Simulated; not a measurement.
# HfF radical: the potential curve near its minimum, part 1 of 3

The task, for HfF radical: the potential curve near its minimum. Spin multiplicity 2.

Program: an electronic-structure code. Level of theory: the levels named in each step. These are calculated values, not measurements.

**Experimental background.**

Laser-induced fluorescence in the near infrared, on a supersonic beam made by ablating hafnium into argon with SF₆, gives the vibrational intervals of the X ²Δ₃/₂ ground state: 668.641 ± 0.007 cm⁻¹ for v = 0 to 1 and 663.082 ± 0.009 cm⁻¹ for v = 1 to 2, both averaged over the hafnium isotopes [2]. The rotational constant for v = 0 is 0.2838 ± 0.0004 cm⁻¹ [2].

The same spectra locate two excited states, named by energy and Ω. The 0–0 origin of [13.8]0.5 is at 13832.846 ± 0.008 cm⁻¹, with B₀ = 0.2676 ± 0.0008 cm⁻¹ and a first vibrational interval of 596.5 ± 0.1 cm⁻¹ [2]. For [14.2]1.5 the corresponding values are 14222.928 ± 0.006, 0.2693 ± 0.0004 and 604.813 ± 0.006 cm⁻¹ [2]. For comparison with calculated potential curves, the harmonic frequency of the ground state lies about 5.6 cm⁻¹ above its 0–1 interval, and the minimum-to-minimum energies of the two excited states lie some 30 to 40 cm⁻¹ above their 0–0 origins, because the upper states have less zero-point energy.

Resonance-enhanced two-photon ionisation in the ultraviolet, on a beam in neon with a rotational temperature near 10 K, resolves single isotopologues. For ¹⁸⁰Hf¹⁹F, two bands leading to Π₁/₂ levels have origins at 32217.15454 ± 0.00014 and 32322.7375 ± 0.0002 cm⁻¹, with upper-state B of 0.26019 and 0.25667 cm⁻¹, each ± 0.00002 [1]. Their isotope shifts suggest vibrationally excited upper levels, so these origins are not directly comparable with calculated 0–0 energies. The ground-state B₀ comes out as 0.28378 cm⁻¹ from the first band and 0.28364 cm⁻¹ from the second, again ± 0.00002 [1]; the difference is several times the stated 1σ errors, although the lower level is the same.

Two further bands, to levels with Ω = 3/2, have origins at 31886.71 ± 0.1 and 32384.89 ± 0.1 cm⁻¹ and almost no isotope shift [1]. Another pair of bands is separated by 668.41 ± 0.14 cm⁻¹, which the authors tentatively identify with the ground-state 1–0 splitting [1]. This agrees with the fluorescence interval within 2σ.

Two energies are quoted from earlier work. The ionisation threshold is 59462 ± 2 cm⁻¹ [1]; it is an adiabatic quantity, to be compared with the energy difference between the relaxed molecule and relaxed HfF⁺, zero-point energies included. The bond-dissociation energy, given as Dₑ, is 54000 cm⁻¹ [2].

Sources

[1] "REMPI Spectroscopy of HfF" (2012, arXiv:1206.4808)
[2] "Near-infrared LIF spectroscopy of HfF" (2012, arXiv:1201.6647)

Compared below:

“REMPI Spectroscopy of HfF”, 2012, arxiv:1206.4808 reports, for the gas of FHf at 10 K: rotational constant 0.28364 ± 0.00002 cm⁻¹.

Liu, Meijer, Perez-Rios, Phys. Chem. Chem. Phys. 22 (2020) 24191 reports, for the gas of FHf: dipole moment 1.66 D.

“Near-infrared LIF spectroscopy of HfF”, 2012, arxiv:1201.6647 reports, for the gas of FHf: vibrational band 668.641 ± 0.007 cm⁻¹.

How close the calculation comes is told below.

### 1 The structure to begin with

Bond lengths: F1–Hf2 2.235 Å.

Structure file:

```xyz
2

F     0.0000    0.0000    0.0000
Hf    0.0000    0.0000    2.2350
```

### 2 A rough first relaxation, PBE-D4/def2-SVP

This run stands in another session on the same molecule. It ended at:

```xyz
2

F     0.0000    0.0000    0.1818
Hf    0.0000    0.0000    2.0532
```

### 3 Relaxation, PBE0-D4/def2-TZVPP

This run stands in another session on the same molecule. It ended at:

```xyz
2

F     0.0000    0.0000    0.1892
Hf    0.0000    0.0000    2.0459
```

### 4 Bond length 1.6339 Å, PBE0-D4/def2-QZVPP

input.yaml reads:

```yaml
crystal:
  periodic: [false, false, false]
  atoms:
    - { symbol: F, position_ang: [0.0, 0.0, 0.0] }
    - { symbol: Hf, position_ang: [0.0, 0.0, 1.6339] }
magnetization:
  spin_polarized: true
  initial_magnetization: 1
basis:
  gaussian: { orbitals: def2-QZVPP.json }
hamiltonian:
  xc: pbe0
  dispersion: d4
```

Started as:

```
$ dft run input.yaml --threads 2 --pin off --max-ram 5120MiB --backend cpu --events-out ev --progress --plain --runs-dir out
```

The program printed, shortened:

```text
Warning: RAYON_NUM_THREADS=2 ignored (pool sized by the plan → 2); use --threads N
[...]
Functional definition: PBE0
[...]
656 factors; their error is unknown
[...]
mean field -4020.01305999 eV, -147.7327550919 hartree, gradient 1.3e-5 eV, S^2 0.767782; 4 other end points of the search recorded, 0 dependent functions left out
reference -4020.01308977 eV, -147.7327561864 hartree; 11, 10 occupied and 127, 128 virtual orbitals, 656 factors
Total energy: -4020.03528590 eV, -147.7335718791 hartree
```

Wall time 3.3 s (2 threads of Intel Xeon Platinum 8488C (Sapphire Rapids), shared host); peak memory 0.24 GiB.

### 5 Bond length 1.7082 Å, PBE0-D4/def2-QZVPP

Changes to input.yaml since step 4:

```diff
@@ -4,3 +4,3 @@
     - { symbol: F, position_ang: [0.0, 0.0, 0.0] }
-    - { symbol: Hf, position_ang: [0.0, 0.0, 1.6339] }
+    - { symbol: Hf, position_ang: [0.0, 0.0, 1.7082] }
 magnetization:
```

Started as:

```
$ dft run input.yaml --threads 2 --pin off --max-ram 5120MiB --backend cpu --events-out ev --progress --plain --runs-dir out
```

The program printed, shortened:

```text
Warning: RAYON_NUM_THREADS=2 ignored (pool sized by the plan → 2); use --threads N
[...]
[... 1 set-up line as earlier in the session ...]
[...]
656 factors; their error is unknown
[...]
mean field -4020.67237439 eV, -147.7569844492 hartree, gradient 2.4e-5 eV, S^2 0.772939; 4 other end points of the search recorded, 0 dependent functions left out
reference -4020.67240468 eV, -147.7569855622 hartree; 11, 10 occupied and 127, 128 virtual orbitals, 656 factors
Total energy: -4020.69444015 eV, -147.7577953508 hartree
```

It took 3.1 s on 2 threads of Intel Xeon Platinum 8488C (Sapphire Rapids), shared host; peak memory 0.24 GiB.

### 6 Bond length 1.7732 Å, PBE0-D4/def2-QZVPP

Changes to input.yaml since step 5:

```diff
@@ -4,3 +4,3 @@
     - { symbol: F, position_ang: [0.0, 0.0, 0.0] }
-    - { symbol: Hf, position_ang: [0.0, 0.0, 1.7082] }
+    - { symbol: Hf, position_ang: [0.0, 0.0, 1.7732] }
 magnetization:
```

Started as:

```
$ dft run input.yaml --threads 2 --pin off --max-ram 5120MiB --backend cpu --events-out ev --progress --plain --runs-dir out
```

The program printed, shortened:

```text
Warning: RAYON_NUM_THREADS=2 ignored (pool sized by the plan → 2); use --threads N
[...]
[... 1 set-up line as earlier in the session ...]
[...]
656 factors; their error is unknown
[...]
mean field -4020.97140071 eV, -147.7679734636 hartree, gradient 9.2e-6 eV, S^2 0.778575; 2 other end points of the search recorded, 0 dependent functions left out
reference -4020.97143122 eV, -147.7679745852 hartree; 11, 10 occupied and 127, 128 virtual orbitals, 656 factors
Total energy: -4020.99333571 eV, -147.7687795600 hartree
```

Wall time 3.8 s (2 threads of Intel Xeon Platinum 8488C (Sapphire Rapids), shared host); peak memory 0.25 GiB.

### 7 Bond length 1.8196 Å, PBE0-D4/def2-QZVPP

Changes to input.yaml since step 6:

```diff
@@ -4,3 +4,3 @@
     - { symbol: F, position_ang: [0.0, 0.0, 0.0] }
-    - { symbol: Hf, position_ang: [0.0, 0.0, 1.7732] }
+    - { symbol: Hf, position_ang: [0.0, 0.0, 1.8196] }
 magnetization:
```

Started as:

```
$ dft run input.yaml --threads 2 --pin off --max-ram 5120MiB --backend cpu --events-out ev --progress --plain --runs-dir out
```

The program printed, shortened:

```text
Warning: RAYON_NUM_THREADS=2 ignored (pool sized by the plan → 2); use --threads N
[...]
[... 1 set-up line as earlier in the session ...]
[...]
656 factors; their error is unknown
[...]
mean field -4021.06736737 eV, -147.7715001734 hartree, gradient 1.7e-5 eV, S^2 0.783350; 2 other end points of the search recorded, 0 dependent functions left out
reference -4021.06739795 eV, -147.7715012971 hartree; 11, 10 occupied and 127, 128 virtual orbitals, 656 factors
Total energy: -4021.08921368 eV, -147.7723030105 hartree
```

It took 3.9 s on 2 threads of Intel Xeon Platinum 8488C (Sapphire Rapids), shared host; peak memory 0.25 GiB.

### 8 Bond length 1.8567 Å, PBE0-D4/def2-QZVPP

Changes to input.yaml since step 7:

```diff
@@ -4,3 +4,3 @@
     - { symbol: F, position_ang: [0.0, 0.0, 0.0] }
-    - { symbol: Hf, position_ang: [0.0, 0.0, 1.8196] }
+    - { symbol: Hf, position_ang: [0.0, 0.0, 1.8567] }
 magnetization:
```

Started as:

```
$ dft run input.yaml --threads 2 --pin off --max-ram 5120MiB --backend cpu --events-out ev --progress --plain --runs-dir out
```

The program printed, shortened:

```text
Warning: RAYON_NUM_THREADS=2 ignored (pool sized by the plan → 2); use --threads N
[...]
[... 1 set-up line as earlier in the session ...]
[...]
656 factors; their error is unknown
[...]
mean field -4021.08916518 eV, -147.7723012283 hartree, gradient 8.2e-6 eV, S^2 0.787675; 2 other end points of the search recorded, 0 dependent functions left out
reference -4021.08919574 eV, -147.7723023514 hartree; 11, 10 occupied and 127, 128 virtual orbitals, 656 factors
Total energy: -4021.11094310 eV, -147.7731015519 hartree
```

It took 4.6 s on 2 threads of Intel Xeon Platinum 8488C (Sapphire Rapids), shared host; peak memory 0.24 GiB.

### 9 Bond length 1.9031 Å, PBE0-D4/def2-QZVPP

Changes to input.yaml since step 8:

```diff
@@ -4,3 +4,3 @@
     - { symbol: F, position_ang: [0.0, 0.0, 0.0] }
-    - { symbol: Hf, position_ang: [0.0, 0.0, 1.8567] }
+    - { symbol: Hf, position_ang: [0.0, 0.0, 1.9031] }
 magnetization:
```

Started as:

```
$ dft run input.yaml --threads 2 --pin off --max-ram 5120MiB --backend cpu --events-out ev --progress --plain --runs-dir out
```

The program printed, shortened:

```text
Warning: RAYON_NUM_THREADS=2 ignored (pool sized by the plan → 2); use --threads N
[...]
[... 1 set-up line as earlier in the session ...]
[...]
656 factors; their error is unknown
[...]
mean field -4021.06146391 eV, -147.7712832255 hartree, gradient 1.1e-5 eV, S^2 0.793782; 2 other end points of the search recorded, 0 dependent functions left out
reference -4021.06149436 eV, -147.7712843443 hartree; 11, 10 occupied and 127, 128 virtual orbitals, 656 factors
Total energy: -4021.08315922 eV, -147.7720805132 hartree
```

Run time: 5.8 s. Hardware: 2 threads of Intel Xeon Platinum 8488C (Sapphire Rapids), shared host; peak memory 0.32 GiB.

### 10 Bond length 1.9588 Å, PBE0-D4/def2-QZVPP

Changes to input.yaml since step 9:

```diff
@@ -4,3 +4,3 @@
     - { symbol: F, position_ang: [0.0, 0.0, 0.0] }
-    - { symbol: Hf, position_ang: [0.0, 0.0, 1.9031] }
+    - { symbol: Hf, position_ang: [0.0, 0.0, 1.9588] }
 magnetization:
```

Started as:

```
$ dft run input.yaml --threads 2 --pin off --max-ram 5120MiB --backend cpu --events-out ev --progress --plain --runs-dir out
```

The program printed, shortened:

```text
Warning: RAYON_NUM_THREADS=2 ignored (pool sized by the plan → 2); use --threads N
[...]
[... 1 set-up line as earlier in the session ...]
[...]
656 factors; their error is unknown
[...]
mean field -4020.96516545 eV, -147.7677443221 hartree, gradient 9.0e-6 eV, S^2 0.802233; 2 other end points of the search recorded, 0 dependent functions left out
reference -4020.96519563 eV, -147.7677454314 hartree; 11, 10 occupied and 127, 128 virtual orbitals, 656 factors
Total energy: -4020.98676582 eV, -147.7685381210 hartree
```

It took 6.1 s on 2 threads of Intel Xeon Platinum 8488C (Sapphire Rapids), shared host; peak memory 0.32 GiB.

### 11 Bond length 2.0238 Å, PBE0-D4/def2-QZVPP

Changes to input.yaml since step 10:

```diff
@@ -4,3 +4,3 @@
     - { symbol: F, position_ang: [0.0, 0.0, 0.0] }
-    - { symbol: Hf, position_ang: [0.0, 0.0, 1.9588] }
+    - { symbol: Hf, position_ang: [0.0, 0.0, 2.0238] }
 magnetization:
```

Started as:

```
$ dft run input.yaml --threads 2 --pin off --max-ram 5120MiB --backend cpu --events-out ev --progress --plain --runs-dir out
```

The program printed, shortened:

```text
Warning: RAYON_NUM_THREADS=2 ignored (pool sized by the plan → 2); use --threads N
[...]
[... 1 set-up line as earlier in the session ...]
[...]
656 factors; their error is unknown
[...]
mean field -4020.78919659 eV, -147.7612775857 hartree, gradient 1.2e-5 eV, S^2 0.813778; 2 other end points of the search recorded, 0 dependent functions left out
reference -4020.78922641 eV, -147.7612786817 hartree; 11, 10 occupied and 127, 128 virtual orbitals, 656 factors
Total energy: -4020.81069242 eV, -147.7620675429 hartree
```

It took 5.2 s on 2 threads of Intel Xeon Platinum 8488C (Sapphire Rapids), shared host; peak memory 0.33 GiB.

### 12 Bond length 2.1166 Å, PBE0-D4/def2-QZVPP

Changes to input.yaml since step 11:

```diff
@@ -4,3 +4,3 @@
     - { symbol: F, position_ang: [0.0, 0.0, 0.0] }
-    - { symbol: Hf, position_ang: [0.0, 0.0, 2.0238] }
+    - { symbol: Hf, position_ang: [0.0, 0.0, 2.1166] }
 magnetization:
```

Started as:

```
$ dft run input.yaml --threads 2 --pin off --max-ram 5120MiB --backend cpu --events-out ev --progress --plain --runs-dir out
```

The program printed, shortened:

```text
Warning: RAYON_NUM_THREADS=2 ignored (pool sized by the plan → 2); use --threads N
[...]
[... 1 set-up line as earlier in the session ...]
[...]
656 factors; their error is unknown
[...]
mean field -4020.46103804 eV, -147.7492179817 hartree, gradient 9.9e-6 eV, S^2 0.833620; 2 other end points of the search recorded, 0 dependent functions left out
reference -4020.46106738 eV, -147.7492190598 hartree; 11, 10 occupied and 127, 128 virtual orbitals, 656 factors
Total energy: -4020.48239885 eV, -147.7500029769 hartree
```

It took 4.9 s on 2 threads of Intel Xeon Platinum 8488C (Sapphire Rapids), shared host; peak memory 0.33 GiB.

### 13 Bond length 1.6339 Å, PBE-D4/def2-QZVPP

input.yaml reads:

```yaml
crystal:
  periodic: [false, false, false]
  atoms:
    - { symbol: F, position_ang: [0.0, 0.0, 0.0] }
    - { symbol: Hf, position_ang: [0.0, 0.0, 1.6339] }
magnetization:
  spin_polarized: true
  initial_magnetization: 1
basis:
  gaussian: { orbitals: def2-QZVPP.json }
hamiltonian:
  xc: pbe
  dispersion: d4
```

Started as:

```
$ dft run input.yaml --threads 2 --pin off --max-ram 5120MiB --backend cpu --events-out ev --progress --plain --runs-dir out
```

The program printed, shortened:

```text
Warning: RAYON_NUM_THREADS=2 ignored (pool sized by the plan → 2); use --threads N
[...]
Functional definition: PBE
[...]
592 factors; their error is unknown
[...]
mean field -4020.97184978 eV, -147.7679899667 hartree, gradient 8.7e-6 eV, S^2 0.762434; 8 other end points of the search recorded, 0 dependent functions left out
reference -4020.97188854 eV, -147.7679913913 hartree; 11, 10 occupied and 127, 128 virtual orbitals, 592 factors
Total energy: -4020.99861157 eV, -147.7689734445 hartree
```

Wall time 6 s (2 threads of Intel Xeon Platinum 8488C (Sapphire Rapids), shared host); peak memory 0.28 GiB.

### 14 Bond length 1.7082 Å, PBE-D4/def2-QZVPP

Changes to input.yaml since step 13:

```diff
@@ -4,3 +4,3 @@
     - { symbol: F, position_ang: [0.0, 0.0, 0.0] }
-    - { symbol: Hf, position_ang: [0.0, 0.0, 1.6339] }
+    - { symbol: Hf, position_ang: [0.0, 0.0, 1.7082] }
 magnetization:
```

Started as:

```
$ dft run input.yaml --threads 2 --pin off --max-ram 5120MiB --backend cpu --events-out ev --progress --plain --runs-dir out
```

The program printed, shortened:

```text
Warning: RAYON_NUM_THREADS=2 ignored (pool sized by the plan → 2); use --threads N
[...]
[... 1 set-up line as earlier in the session ...]
[...]
592 factors; their error is unknown
[...]
mean field -4021.64398964 eV, -147.7926906511 hartree, gradient 6.9e-6 eV, S^2 0.765720; 8 other end points of the search recorded, 0 dependent functions left out
reference -4021.64402926 eV, -147.7926921071 hartree; 11, 10 occupied and 127, 128 virtual orbitals, 592 factors
Total energy: -4021.67055349 eV, -147.7936668546 hartree
```

It took 7.3 s on 2 threads of Intel Xeon Platinum 8488C (Sapphire Rapids), shared host; peak memory 0.3 GiB.

(Continued in part 2 of 3.)
